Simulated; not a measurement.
# C₂H₆AlNOS: one molecule under many settings, part 2 of 2

Gaussian basis; the settings change from run to run. Earlier steps stand in the parts before.

### Step 9. B3LYP/cc-pVTZ

in.yaml reads:

```yaml
crystal:
  periodic: [false, false, false]
  atoms:
    - {symbol: S, position_ang: [0.981818, 3.214448, 0.263862]}
    - {symbol: Al, position_ang: [0.360421, 1.132193, 0.179466]}
    - {symbol: C, position_ang: [0.762616, -0.613155, 0.988084]}
    - {symbol: N, position_ang: [0.105575, -1.467363, -0.027285]}
    - {symbol: C, position_ang: [-1.050669, -0.822689, -0.618151]}
    - {symbol: O, position_ang: [-0.853530, 0.560513, -0.887347]}
    - {symbol: H, position_ang: [0.092624, 3.558136, -0.686178]}
    - {symbol: H, position_ang: [0.295604, -0.772519, 1.966177]}
    - {symbol: H, position_ang: [1.808795, -0.899520, 1.094856]}
    - {symbol: H, position_ang: [0.770647, -1.680929, -0.760432]}
    - {symbol: H, position_ang: [-1.297048, -1.340158, -1.548885]}
    - {symbol: H, position_ang: [-1.899753, -0.924158, 0.069730]}
basis:
  gaussian: {orbitals: cc-pVTZ}
hamiltonian: {xc: {name: B3LYP}}
output: {forces: true}
```

Started as:

```
$ dft run in.yaml --threads 4 --pin off --events-out ev --progress --plain --max-ram 10444MiB
```

The program printed:

```text
Functional definition: B3LYP
  name "B3LYP"
  cite "Stephens, Devlin, Chabalowski & Frisch, J. Phys. Chem. 98, 11623 (1994) doi:10.1021/j100096a001"
  cite "Becke, Phys. Rev. A 38, 3098 (1988) doi:10.1103/PhysRevA.38.3098"
  cite "Lee, Yang & Parr, Phys. Rev. B 37, 785 (1988) doi:10.1103/PhysRevB.37.785"
  cite "Vosko, Wilk & Nusair, Can. J. Phys. 58, 1200 (1980) doi:10.1139/p80-159"
  parameter a0 = 0.2
  parameter ax = 0.72
  parameter ac = 0.81
  exchange = (1 - a0 - ax)*slater_x + ax*b88_x + a0*exact_x
  correlation = (1 - ac)*vwn_rpa_c + ac*lyp_c
1599 factors; their error is unknown
mean field evaluation 1: about -23134.9631 eV, gradient 7.7e1 eV
mean field evaluation 2: about -23101.2977 eV, gradient 1.4e2 eV
mean field evaluation 4: about -23146.7896 eV, gradient 1.1e1 eV
mean field evaluation 8: about -23147.0433 eV, gradient 3.2e-1 eV
mean field evaluation 16: about -23147.0479 eV, gradient 3.4e-4 eV
mean field -23147.04786466 eV, -850.6383193937 hartree, gradient 5.1e-5 eV, S^2 0.000000; 0 other end points of the search recorded, 0 dependent functions left out
the calculation of the forces begins
reference -23147.04815057 eV, -850.6383299005 hartree; 31, 31 occupied and 241, 241 virtual orbitals, 1599 factors
Total energy: -23147.04815057 eV, -850.6383299005 hartree
Atom 0 at     0.981818     3.214448     0.263862 Å, force     0.082453     0.183692     0.035461 eV/Å
Atom 1 at     0.360421     1.132193     0.179466 Å, force     0.185208     0.112279     0.170339 eV/Å
Atom 2 at     0.762616    -0.613155     0.988084 Å, force     0.223848     0.022633     0.340383 eV/Å
Atom 3 at     0.105575    -1.467363    -0.027285 Å, force     0.087476    -0.303431    -0.097729 eV/Å
Atom 4 at    -1.050669    -0.822689    -0.618151 Å, force    -0.383870    -0.336440    -0.125681 eV/Å
Atom 5 at    -0.853530     0.560513    -0.887347 Å, force    -0.171312     0.238087    -0.247299 eV/Å
Atom 6 at     0.092624     3.558136    -0.686178 Å, force    -0.029395     0.065965    -0.045261 eV/Å
Atom 7 at     0.295604    -0.772519     1.966177 Å, force     0.039063     0.001911    -0.044141 eV/Å
Atom 8 at     1.808795    -0.899520     1.094856 Å, force    -0.063784     0.010983     0.004614 eV/Å
Atom 9 at     0.770647    -1.680929    -0.760432 Å, force     0.002009    -0.025388     0.000403 eV/Å
Atom 10 at    -1.297048    -1.340158    -1.548885 Å, force    -0.004922     0.028480     0.059008 eV/Å
Atom 11 at    -1.899753    -0.924158     0.069730 Å, force     0.033227     0.001228    -0.050095 eV/Å
Dipole moment:     0.137244    -0.089148     0.001936 e Å
```

Run time: 16 s. Hardware: 4 threads, shared host; peak memory 0.92 GiB.

Largest force 0.526 eV/Å, dipole 0.79 D.

### Step 10. SVWN5/ANO-RCC-VTZP

Set apart from the defaults: a grid of angular degree 23, high accuracy.

Changes to in.yaml since step 9:

```diff
@@ -16,4 +16,4 @@
 basis:
-  gaussian: {orbitals: cc-pVTZ}
-hamiltonian: {xc: {name: B3LYP}}
-output: {forces: true}
+  gaussian: {orbitals: ANO-RCC-VTZP, final_grid: {core_spheres: 8, valence_spheres: 7, degree: 23}}
+hamiltonian: {xc: {name: SVWN5}}
+accuracy: high
```

Launched as before.

The program printed:

```text
Functional definition: SVWN5
  name "SVWN5"
  cite "Dirac, Proc. Camb. Phil. Soc. 26, 376 (1930) doi:10.1017/S0305004100016108"
  cite "Slater, Phys. Rev. 81, 385 (1951) doi:10.1103/PhysRev.81.385"
  cite "Vosko, Wilk & Nusair, Can. J. Phys. 58, 1200 (1980) doi:10.1139/p80-159"
  exchange = slater_x
  correlation = vwn5_c
5260 factors; integrals over basis functions are off by at most 3.6e-9 eV
mean field evaluation 1: about -23061.1361 eV, gradient 9.0e1 eV
mean field evaluation 2: about -22912.0239 eV, gradient 2.4e2 eV
mean field evaluation 4: about -23077.0852 eV, gradient 2.6e1 eV
mean field evaluation 8: about -23078.6234 eV, gradient 3.5e-1 eV
mean field evaluation 16: about -23078.6249 eV, gradient 1.7e-4 eV
mean field -23078.62485332 eV, -848.1238201057 hartree, gradient 6.2e-8 eV, S^2 0.000000; 0 other end points of the search recorded, 0 dependent functions left out
reference -23078.62486115 eV, -848.1238203936 hartree; 31, 31 occupied and 241, 241 virtual orbitals, 5260 factors
Total energy: -23078.62486115 eV, -848.1238203936 hartree
Relativity: scalar
```

Wall time 3.6 min (4 threads, shared host); peak memory 2.6 GiB.

### Step 11. The runs in one table

```csv
level,charge,multiplicity,geometry,functions,energy (eV),time
wB97X/aug-cc-pVTZ,0,1,relaxed,422,-23144.395,69 s
r2SCAN/aug-pcseg-2,0,1,relaxed,422,-23141.779,28 s
CAM-B3LYP/STO-3G,0,1,relaxed,44,-22865.648,2.5 s
wB97X/pcseg-2,0,3,relaxed,272,-23179.985,2.3 min
wB97X-V/x2c-TZVPPall,0,3,relaxed,292,-23181.390,2.5 min
r2SCAN50/STO-3G,0,1,relaxed,44,-22866.332,2.1 s
B97/ANO-RCC-VTZP,0,1,relaxed,272,-23186.942,43 s
B3LYP/cc-pVTZ,0,1,relaxed,272,-23147.048,16 s
SVWN5/ANO-RCC-VTZP,0,1,relaxed,272,-23078.625,3.6 min
```

### Step 12. Summary of results

What follows sums up all 2 parts.

```
                                         quantity                        value
                                             runs                            9
                                         quickest       r2SCAN50/STO-3G, 2.1 s
                                          slowest  SVWN5/ANO-RCC-VTZP, 3.6 min
spread of total energies, same state and geometry                     321.3 eV
                  dipole, same state and geometry               0.79 to 1.00 D
```

Run time spans a factor of 101, from r2SCAN50/STO-3G to SVWN5/ANO-RCC-VTZP. The jobs differ in tasks and options as well as level. The totals spread over 321 eV; they can't be compared across methods or bases. Some of these runs are scalar-relativistic and others not, which shifts the totals of all-electron atoms past neon by eV; core potentials, where a basis has them, take the core out of the total altogether. At the PBE0-D4/def2-TZVP geometry and in the same state, runs without warnings or point charges leave forces up to 2.71 eV/Å (CAM-B3LYP/STO-3G). At that geometry and state the dipole changes by 27 % between the lowest and highest value.
